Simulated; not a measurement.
# HfBrN: one candidate structure, part 2 of 3

Where does HfBrN go from the start given, structure reported for this formula (Pmmn, No. 59)?

DFT PBE, scalar-relativistic, plane waves, PAW. Earlier steps stand in the parts before.

## (3) Full relaxation

Contents of input.yaml:

```yaml
crystal:
  lattice:
    - [3.5609, 0.0, 0.0]
    - [0.0, 4.1165, 0.0]
    - [0.0, 0.0, 8.644]
  atoms:
    - { symbol: Hf, position: [0.0, 0.5, 0.1] }
    - { symbol: Hf, position: [0.5, 0.0, 0.9] }
    - { symbol: Br, position: [0.5, 0.5, 0.3393] }
    - { symbol: Br, position: [0.0, 0.0, 0.6607] }
    - { symbol: "N", position: [0.5, 0.5, 0.959] }
    - { symbol: "N", position: [0.0, 0.0, 0.041] }
basis:
  ecutwfc: 420
kpoints:
  mp_grid: { grid: [8, 8, 4] }
hamiltonian:
  xc: pbe
scf:
  occupations: { method: gaussian, width: 0.02 }
output:
  forces: true
  stress: true
  eigenvalues: true
relax:
  adjacent_minimum: "off"
  f_tol: 0.01
  max_steps: 80
  cell: { stress_tol: 0.05 }
```

On the command line:

```sh
dft run input.yaml --threads 1 --pin off --max-ram 2560MiB --backend cpu --events-out ev --progress --plain --runs-dir out
```

What it wrote:

```text
Warning: RAYON_NUM_THREADS=1 ignored (pool sized by the plan → 1); use --threads N
Engine: dft, aarch64-unknown-linux-gnu
Pseudopotentials: kind: paw
Pseudopotential: Hf, paw, valence charge 26, recommended cutoff 420 eV (normal), Hf.paw
Pseudopotential: Br, paw, valence charge 7, recommended cutoff 420 eV (normal), Br.paw
Pseudopotential: N, paw, valence charge 5, recommended cutoff 420 eV (normal), N.paw
Functional definition: PBE
  parameter kappa = 0.804
  parameter beta = 0.06672455060314922
  exchange = pbe_x(kappa = kappa, mu = beta*pi^2/3)
  correlation = pbe_c(beta = beta)
Crystal: 6 atoms, lattice volume = 126.708 Å³
Basis set: ecut = 420 eV, 2439 PW (Γ), exchange–correlation on 48×60×120 points (8 copies of the dense FFT grid, shifted against one another)
Bands: 46, of which v1, the nominal top of the filled ones, is band 38 counted from 1 (37 counted from 0)
Symmetry: 8 space group operations
Space group: Pmmn (ITA 59), of the structure as read, at distance tolerance 5.0e-5 Å
k-points: 75 of 256
Non-local potential: Hf, projectors of the file, l = 0: 3, l = 1: 2, l = 2: 2, l = 3: 3
Non-local potential: Br, projectors of the file, l = 0: 2, l = 1: 2, l = 2: 2
Non-local potential: N, projectors of the file, l = 0: 2, l = 1: 2, l = 2: 1
PAW form: soft (Blöchl's): semilocal exchange-correlation on the pseudo side does not see the compensation charge
PAW one-centre angular grid: Hf, 590 points (default); XC on 64 Gauss nodes
PAW one-centre angular grid: Br, 110 points (default); XC on 64 Gauss nodes
PAW one-centre angular grid: N, 110 points (default); XC on 64 Gauss nodes
Initial density: superposition of atomic densities (neutral atoms: chi_scale 0, normalization atom), corrected by the library's trained network
Initial wavefunctions: pseudopotential atomic-orbital guess
Functional: x = pbe(κ = 0.804, μ = 0.2195149727645171), c = pbe(β = 0.06672455060314922)
SCF iter   1: F=—  HF=-37786.961621 eV  |F-HF|=—  |Δ(HF+E_count)|=         —  Δρ=1.43e-3  dr2=1.01e-3  ethr=1.77e-3  ⟨swp⟩=6.7  Hψ=13229  notcnv=0  defer=1
preconditioner: auto → Resta (q_TF=auto, 2.505 Å⁻¹)  ε∞=3.9  [insulator: Δε(μ)=2.079 eV  Ē_g=16.421 eV  σ=0.020 eV  W_gap=1.00  n_scr=38 (ndim 8)  ℏωp=28.0 eV  f_vac=0.163  D(μ)=0.00/eV (n_scr^D=0)  ε∞_Penn≈3.9]
SCF iter   2: F=—  HF=-37786.962472 eV  |F-HF|=—  |Δ(HF+E_count)|=   8.51e-4  Δρ=7.97e-4  dr2=4.47e-4  ethr=1.33e-6  ⟨swp⟩=3.2  Hψ=9125  notcnv=0  defer=145
SCF iter   3: F=—  HF=-37786.963182 eV  |F-HF|=—  |Δ(HF+E_count)|=   7.10e-4  Δρ=2.01e-4  dr2=9.55e-5  ethr=5.88e-7  ⟨swp⟩=2.0  Hψ=5952  notcnv=0  defer=145
SCF iter   4: F=—  HF=-37786.963200 eV  |F-HF|=—  |Δ(HF+E_count)|=   1.88e-5  Δρ=7.37e-5  dr2=1.05e-5  ethr=1.26e-7  ⟨swp⟩=2.0  Hψ=4172  notcnv=0  defer=145
SCF iter   5: F=—  HF=-37786.963204 eV  |F-HF|=—  |Δ(HF+E_count)|=   3.94e-6  Δρ=5.69e-5  dr2=4.38e-6  ethr=1.38e-8  ⟨swp⟩=2.1  Hψ=5413  notcnv=0  defer=145
SCF iter   6: F=—  HF=-37786.963203 eV  |F-HF|=—  |Δ(HF+E_count)|=   9.88e-7  Δρ=1.17e-5  dr2=1.54e-7  ethr=5.76e-9  ⟨swp⟩=2.0  Hψ=5384  notcnv=0  defer=145
SCF iter   7: F=-37786.963204 eV  HF=-37786.963204 eV  |F-HF|=4.41e-9  |Δ(HF+E_count)|=   2.03e-7  Δρ=3.05e-6  dr2=1.63e-8  ethr=1.32e-10  ⟨swp⟩=10.7  Hψ=15842  notcnv=0
SCF 1 converged in 7 iterations: F = -37786.963204 eV  dr2 = 1.63e-8
relax step   1: F+E_penalty+E_count = -37786.96320364 eV  Δ(F+E_penalty+E_count) = +0.000e0 eV  max|allowed force component| = 3.848e-1 eV/Å  Δτ_max = 0.0000 Å  P = +1.736 GPa  Ω = 126.708 Å³  (7 SCF iters, dr2 threshold 1.00e-7 eV, accepted)
Crystal: 6 atoms, lattice volume = 136.688 Å³
Basis set: ecut = 420 eV, 2659 PW (Γ), exchange–correlation on 48×60×120 points (8 copies of the dense FFT grid, shifted against one another)
Initial density: handed on by an earlier stage of this run
Initial wavefunctions: those handed on with the density
iter 1 solved again at ethr=9.97e-4 eV; its pass at ethr=3.10e-3 eV (dr2=7.57e-1 eV) is discarded
SCF iter   1: F=—  HF=-37787.183939 eV  |F-HF|=—  |Δ(HF+E_count)|=         —  Δρ=1.28e-2  dr2=7.63e-1  ethr=9.97e-4  ⟨swp⟩=1.3  Hψ=16635  notcnv=0
preconditioner: auto → Resta (q_TF=auto, 2.474 Å⁻¹)  ε∞=3.7  [insulator: Δε(μ)=1.897 eV  Ē_g=16.340 eV  σ=0.020 eV  W_gap=1.00  n_scr=38 (ndim 8)  ℏωp=26.9 eV  f_vac=0.229  D(μ)=0.00/eV (n_scr^D=0)  ε∞_Penn≈3.7]
SCF iter   2: F=—  HF=-37787.021342 eV  |F-HF|=—  |Δ(HF+E_count)|=   1.63e-1  Δρ=6.68e-3  dr2=1.11e-1  ethr=9.97e-4  ⟨swp⟩=2.8  Hψ=4821  notcnv=0
SCF iter   3: F=—  HF=-37786.997565 eV  |F-HF|=—  |Δ(HF+E_count)|=   2.38e-2  Δρ=3.05e-3  dr2=1.89e-2  ethr=1.46e-4  ⟨swp⟩=2.9  Hψ=5795  notcnv=0  defer=171
SCF iter   4: F=—  HF=-37786.994753 eV  |F-HF|=—  |Δ(HF+E_count)|=   2.81e-3  Δρ=1.55e-3  dr2=3.73e-3  ethr=2.49e-5  ⟨swp⟩=2.2  Hψ=5842  notcnv=0  defer=171
SCF iter   5: F=—  HF=-37786.994357 eV  |F-HF|=—  |Δ(HF+E_count)|=   3.96e-4  Δρ=4.35e-4  dr2=2.71e-4  ethr=4.90e-6  ⟨swp⟩=2.0  Hψ=5940  notcnv=0  defer=171
SCF iter   6: F=—  HF=-37786.994407 eV  |F-HF|=—  |Δ(HF+E_count)|=   4.91e-5  Δρ=2.14e-4  dr2=5.01e-5  ethr=3.57e-7  ⟨swp⟩=2.0  Hψ=5451  notcnv=0  defer=171
SCF iter   7: F=—  HF=-37786.994510 eV  |F-HF|=—  |Δ(HF+E_count)|=   1.04e-4  Δρ=3.96e-5  dr2=2.58e-6  ethr=6.59e-8  ⟨swp⟩=2.1  Hψ=5601  notcnv=0  defer=171
SCF iter   8: F=-37786.994519 eV  HF=-37786.994519 eV  |F-HF|=5.45e-7  |Δ(HF+E_count)|=   8.11e-6  Δρ=9.84e-6  dr2=2.05e-7  ethr=7.89e-10  ⟨swp⟩=12.7  Hψ=18953  notcnv=0
SCF 2 converged in 8 iterations: F = -37786.994519 eV  dr2 = 2.05e-7
relax step   2: F+E_penalty+E_count = -37786.99451906 eV  Δ(F+E_penalty+E_count) = -3.132e-2 eV  max|allowed force component| = 2.030e-1 eV/Å  Δτ_max = 0.1727 Å  P = -0.095 GPa  Ω = 136.688 Å³  energy of the carried Pulay correction = -1.158e-2 eV  (8 SCF iters, dr2 threshold 6.00e-7 eV, accepted)
Crystal: 6 atoms, lattice volume = 136.238 Å³
Basis set: ecut = 420 eV, 2647 PW (Γ), exchange–correlation on 48×60×120 points (8 copies of the dense FFT grid, shifted against one another)
iter 1 solved again at ethr=1.03e-5 eV; its pass at ethr=3.10e-3 eV (dr2=7.84e-3 eV) is discarded
SCF iter   1: F=—  HF=-37787.017624 eV  |F-HF|=—  |Δ(HF+E_count)|=         —  Δρ=2.48e-3  dr2=8.16e-3  ethr=1.03e-5  ⟨swp⟩=2.6  Hψ=17717  notcnv=0
preconditioner: auto → Resta (q_TF=auto, 2.475 Å⁻¹)  ε∞=4.8  [insulator: Δε(μ)=2.069 eV  Ē_g=12.680 eV  σ=0.020 eV  W_gap=1.00  n_scr=38 (ndim 8)  ℏωp=24.6 eV  f_vac=0.211  D(μ)=0.00/eV (n_scr^D=0)  ε∞_Penn≈4.8]
SCF iter   2: F=—  HF=-37787.016015 eV  |F-HF|=—  |Δ(HF+E_count)|=   1.61e-3  Δρ=1.26e-3  dr2=1.89e-3  ethr=1.03e-5  ⟨swp⟩=2.1  Hψ=5057  notcnv=0
SCF iter   3: F=—  HF=-37787.015699 eV  |F-HF|=—  |Δ(HF+E_count)|=   3.15e-4  Δρ=2.85e-4  dr2=1.36e-4  ethr=2.49e-6  ⟨swp⟩=2.1  Hψ=6248  notcnv=0
SCF iter   4: F=—  HF=-37787.015551 eV  |F-HF|=—  |Δ(HF+E_count)|=   1.48e-4  Δρ=1.62e-4  dr2=4.78e-5  ethr=1.79e-7  ⟨swp⟩=2.0  Hψ=6300  notcnv=0
SCF iter   5: F=—  HF=-37787.015545 eV  |F-HF|=—  |Δ(HF+E_count)|=   5.77e-6  Δρ=5.89e-5  dr2=7.06e-6  ethr=6.29e-8  ⟨swp⟩=2.0  Hψ=5486  notcnv=0
SCF iter   6: F=—  HF=-37787.015550 eV  |F-HF|=—  |Δ(HF+E_count)|=   4.98e-6  Δρ=2.47e-5  dr2=9.73e-7  ethr=9.29e-9  ⟨swp⟩=2.0  Hψ=6011  notcnv=0
SCF iter   7: F=-37787.015551 eV  HF=-37787.015551 eV  |F-HF|=6.97e-9  |Δ(HF+E_count)|=   3.93e-7  Δρ=1.02e-5  dr2=1.86e-7  ethr=7.89e-10  ⟨swp⟩=6.8  Hψ=16159  notcnv=0
SCF 3 converged in 7 iterations: F = -37787.015551 eV  dr2 = 1.86e-7
relax step   3: F+E_penalty+E_count = -37787.01555079 eV  Δ(F+E_penalty+E_count) = -2.103e-2 eV  max|allowed force component| = 1.379e-1 eV/Å  Δτ_max = 0.0394 Å  P = -0.533 GPa  Ω = 136.238 Å³  energy of the carried Pulay correction = -1.107e-2 eV  (7 SCF iters, dr2 threshold 6.00e-7 eV, accepted)
[... from here on, the SCF cycles and remarks between the steps are left out ...]
relax step   4: F+E_penalty+E_count = -37787.01887732 eV  Δ(F+E_penalty+E_count) = -3.327e-3 eV  max|allowed force component| = 5.755e-2 eV/Å  Δτ_max = 0.0215 Å  P = -0.011 GPa  Ω = 136.383 Å³  energy of the carried Pulay correction = -1.124e-2 eV  (6 SCF iters, dr2 threshold 6.00e-7 eV, accepted)
relax step   5: F+E_penalty+E_count = -37787.01884673 eV  Δ(F+E_penalty+E_count) = +3.059e-5 eV  max|allowed force component| = 1.049e-2 eV/Å  Δτ_max = 0.0121 Å  P = +0.031 GPa  Ω = 136.805 Å³  energy of the carried Pulay correction = -1.171e-2 eV  (7 SCF iters, dr2 threshold 2.07e-7 eV, accepted)
relax step   6: F+E_penalty+E_count = -37787.01866293 eV  Δ(F+E_penalty+E_count) = +1.838e-4 eV  max|allowed force component| = 5.898e-3 eV/Å  Δτ_max = 0.0045 Å  P = +0.030 GPa  Ω = 137.020 Å³  energy of the carried Pulay correction = -1.195e-2 eV  (7 SCF iters, dr2 threshold 1.62e-8 eV, accepted)
relax step   7: F+E_penalty+E_count = -37787.03833175 eV  Δ(F+E_penalty+E_count) = -1.967e-2 eV  max|allowed force component| = 6.393e-3 eV/Å  Δτ_max = 0.0000 Å  P = +0.214 GPa  Ω = 137.020 Å³  stress off target by 3.57e-1 GPa  SCF on the basis re-selected at this cell (its energy is not comparable with the rows above)  (7 SCF iters)
relax step   8: F+E_penalty+E_count = -37787.03911972 eV  Δ(F+E_penalty+E_count) = -7.880e-4 eV  max|allowed force component| = 8.654e-3 eV/Å  Δτ_max = 0.0487 Å  P = +0.086 GPa  Ω = 139.608 Å³  energy of the carried Pulay correction = -2.885e-3 eV  (8 SCF iters, dr2 threshold 3.18e-7 eV, accepted)
relax step   9: F+E_penalty+E_count = -37787.03777994 eV  Δ(F+E_penalty+E_count) = +1.340e-3 eV  max|allowed force component| = 4.220e-3 eV/Å  Δτ_max = 0.0359 Å  P = +0.044 GPa  Ω = 141.520 Å³  energy of the carried Pulay correction = -5.206e-3 eV  (8 SCF iters, dr2 threshold 5.36e-8 eV, accepted)
relax step  10: F+E_penalty+E_count = -37787.03737745 eV  Δ(F+E_penalty+E_count) = +4.025e-4 eV  max|allowed force component| = 1.984e-3 eV/Å  Δτ_max = 0.0055 Å  P = +0.001 GPa  Ω = 141.874 Å³  energy of the carried Pulay correction = -5.658e-3 eV  (7 SCF iters, dr2 threshold 8.13e-9 eV, accepted)
relax step  11: F+E_penalty+E_count = -37787.04402238 eV  Δ(F+E_penalty+E_count) = -6.645e-3 eV  max|allowed force component| = 2.066e-3 eV/Å  Δτ_max = 0.0000 Å  P = +0.024 GPa  Ω = 141.874 Å³  stress off target by 7.04e-2 GPa  SCF on the basis re-selected at this cell (its energy is not comparable with the rows above)  (7 SCF iters)
relax step  12: F+E_penalty+E_count = -37787.04280241 eV  Δ(F+E_penalty+E_count) = +1.220e-3 eV  max|allowed force component| = 1.149e-2 eV/Å  Δτ_max = 0.0311 Å  P = +0.042 GPa  Ω = 143.483 Å³  energy of the carried Pulay correction = -1.719e-3 eV  (9 SCF iters, dr2 threshold 1.24e-8 eV, accepted)
relax step  13: F+E_penalty+E_count = -37787.04217609 eV  Δ(F+E_penalty+E_count) = +6.263e-4 eV  max|allowed force component| = 9.795e-3 eV/Å  Δτ_max = 0.0100 Å  P = +0.001 GPa  Ω = 144.113 Å³  energy of the carried Pulay correction = -2.416e-3 eV  (8 SCF iters, dr2 threshold 2.98e-8 eV, accepted)
Basis set: ecut = 420 eV, 2779 PW (Γ), exchange–correlation on 48×60×144 points (8 copies of the dense FFT grid, shifted against one another)
iter 1 solved again at ethr=2.57e-7 eV; its pass at ethr=3.10e-3 eV (dr2=1.95e-4 eV) is discarded
SCF iter   1: F=—  HF=-37787.044792 eV  |F-HF|=—  |Δ(HF+E_count)|=         —  Δρ=6.70e-5  dr2=1.00e-6  ethr=2.57e-7  ⟨swp⟩=4.3  Hψ=25256  notcnv=0
preconditioner: auto → Resta (q_TF=auto, 2.452 Å⁻¹)  ε∞=4.6  [insulator: Δε(μ)=2.105 eV  Ē_g=12.691 eV  σ=0.020 eV  W_gap=1.00  n_scr=38 (ndim 8)  ℏωp=24.0 eV  f_vac=0.250  D(μ)=0.00/eV (n_scr^D=0)  ε∞_Penn≈4.6]
SCF iter   2: F=—  HF=-37787.044771 eV  |F-HF|=—  |Δ(HF+E_count)|=   2.05e-5  Δρ=3.52e-5  dr2=4.12e-7  ethr=1.32e-9  ⟨swp⟩=2.8  Hψ=6671  notcnv=0
SCF iter   3: F=—  HF=-37787.044772 eV  |F-HF|=—  |Δ(HF+E_count)|=   1.06e-6  Δρ=1.78e-5  dr2=5.42e-8  ethr=5.41e-10  ⟨swp⟩=2.0  Hψ=5526  notcnv=0
SCF iter   4: F=—  HF=-37787.044773 eV  |F-HF|=—  |Δ(HF+E_count)|=   4.04e-7  Δρ=1.07e-6  dr2=1.02e-9  ethr=7.13e-11  ⟨swp⟩=2.1  Hψ=5616  notcnv=0
SCF iter   5: F=—  HF=-37787.044773 eV  |F-HF|=—  |Δ(HF+E_count)|=   1.11e-9  Δρ=5.47e-7  dr2=2.20e-10  ethr=1.34e-12  ⟨swp⟩=2.1  Hψ=6307  notcnv=0
SCF iter   6: F=-37787.044773 eV  HF=-37787.044773 eV  |F-HF|=1.46e-11  |Δ(HF+E_count)|=  1.75e-10  Δρ=1.33e-7  dr2=4.27e-11  ethr=1.00e-12  ⟨swp⟩=5.3  Hψ=14484  notcnv=0
SCF 14 converged in 6 iterations: F = -37787.044773 eV  dr2 = 4.27e-11
relax step  14: F+E_penalty+E_count = -37787.04477279 eV  Δ(F+E_penalty+E_count) = -2.597e-3 eV  max|allowed force component| = 9.669e-3 eV/Å  Δτ_max = 0.0000 Å  P = +0.005 GPa  Ω = 144.113 Å³  stress off target by 3.81e-2 GPa  SCF on the basis re-selected at this cell (its energy is not comparable with the rows above)  (6 SCF iters)
basis re-selected at this cell: Δ(F+E_penalty+E_count) = -2.597e-3 eV, ΔP = +0.004 GPa vs the last step (what re-selecting the basis moved, of the pressure what is left beyond the Pulay correction that the steps carried, after the strain that the cell walked since its last selection, with what the two solves' SCF thresholds leave and, on support functions, any second-order correction that the steps lacked; it is no measure of the basis error at this ecutwfc). The dense FFT grid was sized anew with the basis: this SCF ran on 24×30×72 points, the steps before it on 24×30×64, so part of this shift can come from that change (see relax.cell in the input reference). This SCF's stress stands 3.81e-2 GPa from its target on what of the cell is left free (relax.cell.stress_tol is 5.00e-2 GPa) and its largest allowed force component is 9.67e-3 eV/Å (relax.f_tol is 1.00e-2 eV/Å): within both
SCF converged after 6 iterations
Free energy (F): -37787.044773 eV
Harris-Foulkes:  -37787.044773 eV  (|F-HF|=1.46e-11)
Internal energy: -37787.044773 eV  (E = F + TS)
E sigma→0 (E₀):  -37787.044773 eV
Fermi energy:    7.896603 eV
--- Per-component energies (eV) ---
  E_band       = -577.815073
  E_kinetic    = 1369.429896
  E_local      = -26085.730054  (includes V_loc(G=0)·N_el)
  E_nonlocal   = -2254.797746
  E_hartree    = 12248.576896
  E_xc         = -1248.448310
  E_vxc        = -891.174259  (∫ρ·V_xc dr)
  E_paw        = -18602.108316  (= ΣΔE_a)
  E_vpaw       = 2787.303513  (= ΣTr[D̂ρ^β])
  E_aug_tail   = 0.000187  (compensation charges beyond the density's cutoff)
  E_ewald      = -3213.967325
  E_smearing   = -0.000000  (= −TS)
  E_closure    = 0.000000  (closes the sum)
  Σ components = -37787.044773   (vs F -37787.044773, Δ=0.00e0)
--- Forces (eV/Å), atoms counted from 1 ---
  atom   1  Hf     0.00000000     0.00000000    -0.00966868
  atom   2  Hf     0.00000000     0.00000000     0.00966868
  atom   3  Br     0.00000000     0.00000000    -0.00204998
  atom   4  Br     0.00000000     0.00000000     0.00204998
  atom   5  N      0.00000000     0.00000000    -0.00189600
  atom   6  N      0.00000000     0.00000000     0.00189600
  max |Σ_I F_I| component: 1.73e-18 eV/Å
--- Stress (GPa, compression-positive) ---
        0.038150       0.000000       0.000000
        0.000000      -0.016247       0.000000
        0.000000       0.000000      -0.005450
  P = ⅓ Tr σ = 0.0055 GPa (0.055 kbar)
--- Band table (eV; the first three rows and the last of 75) ---
  k-point 0: bands = ["-54.6069", "-54.5715", "-23.5159", "-23.4118", "-23.3148", "-23.2996", "-23.1220", "-23.1181", "-7.8510", "-7.5042", "-6.9432", "-6.4021", "-4.5340", "-4.5318", "-4.5177", "-4.5167", "-4.5113", "-4.5082", "-4.4928", "-4.4926", "-4.4766", "-4.4628", "-4.4588", "-4.4585", "-4.4543", "-4.2926", "2.1385", "3.0950", "3.1707", "3.2108", "4.5372", "4.5592", "5.0014", "5.1405", "5.1574", "5.5607", "6.2193", "6.8445", "8.9489", "10.0545", "10.2936", "11.2167", "11.3178", "11.8743", "12.1718", "12.9340"]
  k-point 1: bands = ["-54.6069", "-54.5715", "-23.5159", "-23.4118", "-23.3148", "-23.2996", "-23.1220", "-23.1181", "-7.8423", "-7.5202", "-6.9351", "-6.4024", "-4.5340", "-4.5318", "-4.5177", "-4.5167", "-4.5113", "-4.5082", "-4.4928", "-4.4926", "-4.4766", "-4.4626", "-4.4588", "-4.4585", "-4.4543", "-4.2928", "2.1043", "3.0951", "3.2114", "3.2475", "4.5317", "4.5851", "4.9077", "5.0978", "5.2023", "5.5769", "6.2068", "6.8428", "8.9489", "10.0128", "10.3483", "11.1950", "11.5820", "11.8743", "12.1976", "12.8712"]
  k-point 2: bands = ["-54.6069", "-54.5715", "-23.5159", "-23.4118", "-23.3148", "-23.2996", "-23.1220", "-23.1181", "-7.8329", "-7.5367", "-6.9273", "-6.4027", "-4.5340", "-4.5319", "-4.5177", "-4.5167", "-4.5113", "-4.5082", "-4.4928", "-4.4926", "-4.4766", "-4.4624", "-4.4588", "-4.4585", "-4.4543", "-4.2930", "2.0733", "3.0951", "3.2119", "3.3246", "4.5263", "4.6461", "4.7756", "5.0777", "5.2245", "5.5936", "6.1937", "6.8409", "8.9489", "9.9877", "10.3809", "11.1742", "11.8742", "12.1507", "12.2223", "12.4158"]
  k-point 74: bands = ["-54.5842", "-54.5842", "-23.5789", "-23.5789", "-23.3719", "-23.3719", "-23.1474", "-23.1474", "-7.1303", "-7.1303", "-5.7808", "-5.7808", "-4.5441", "-4.5441", "-4.5255", "-4.5255", "-4.5084", "-4.5084", "-4.5033", "-4.5033", "-4.4908", "-4.4908", "-4.4561", "-4.4561", "-4.2914", "-4.2914", "1.6107", "1.6107", "3.2695", "3.2695", "4.1009", "4.1009", "4.3526", "4.3526", "5.0690", "5.0690", "5.1774", "5.1774", "10.3440", "10.3440", "10.4207", "10.4207", "11.9877", "11.9877", "12.6108", "12.6108"]
--- Relaxed structure (11 steps of the walk, 11 accepted, 3 SCFs on fresh bases) ---
  F+E_penalty+E_count = -37787.04477279 eV   max|allowed force component| = 9.669e-3 eV/Å   (the final SCF, on the basis selected at the relaxed cell)
  cell:  # Å, volume = 144.1131 Å³
    - [3.5818944764835696, 0.0, 0.0]
    - [0.0, 4.1423274328569795, 0.0]
    - [0.0, 0.0, 9.712839953429144]
  atoms:
    - { symbol: Hf, position: [5.633904421363617e-37, 0.5, 0.08880345087388808] }
    - { symbol: Hf, position: [0.5, 0.0, 0.9111965491261119] }
    - { symbol: Br, position: [0.5, 0.5, 0.30428494542847623] }
    - { symbol: Br, position: [-1.1267808842727235e-36, 0.0, 0.6957150545715235] }
    - { symbol: N, position: [0.5, 0.5, 0.9682794817787219] }
    - { symbol: N, position: [5.633904421363617e-37, 0.0, 0.0317205182212779] }
```

Wall time 7.1 min (1 thread of Arm Neoverse V2, shared host); peak memory 0.63 GiB.

Step by step:

```csv
step,energy from step 1 (eV/cell),largest force component (eV/Å),pressure (GPa),volume (Å³)
1,0.0000,0.3848,1.74,126.71
2,-0.0313,0.2030,-0.10,136.69
3,-0.0523,0.1379,-0.53,136.24
4,-0.0557,0.0575,-0.01,136.38
5,-0.0556,0.0105,0.03,136.80
6,-0.0555,0.0059,0.03,137.02
7,-0.0751,0.0064,0.21,137.02
8,-0.0759,0.0087,0.09,139.61
9,-0.0746,0.0042,0.04,141.52
10,-0.0742,0.0020,0.00,141.87
11,-0.0808,0.0021,0.02,141.87
12,-0.0796,0.0115,0.04,143.48
13,-0.0790,0.0098,0.00,144.11
14,-0.0816,0.0097,0.01,144.11
```

Step 1 is the start. Steps 7, 11, 14 each repeat the geometry before them on a plane-wave basis chosen anew, so the energy can jump there without any move. The walk judges its steps with a correction for the finite basis (Pulay term) that this column leaves out, so accepted steps can climb here and lower ones be refused.

|  | before | after | change |
| --- | --- | --- | --- |
| a (Å) | 3.561 | 3.582 | +0.6 % |
| b (Å) | 4.117 | 4.142 | +0.6 % |
| c (Å) | 8.644 | 9.713 | +12.4 % |
| volume (Å³/atom) | 21.12 | 24.02 | +13.7 % |
| shortest distance (Å) | 2.120 | 2.140 | +0.9 % |
| space group (0.01 Å) | Pmmn | Pmmn | same |

The end holds layers, chains or molecules that no bond joins, and this functional has no dispersion term, so the space between them comes out too large.

The run keeps the 8 symmetry operations of the start, so it could not have lowered the symmetry.

[end of part 2 of 3]
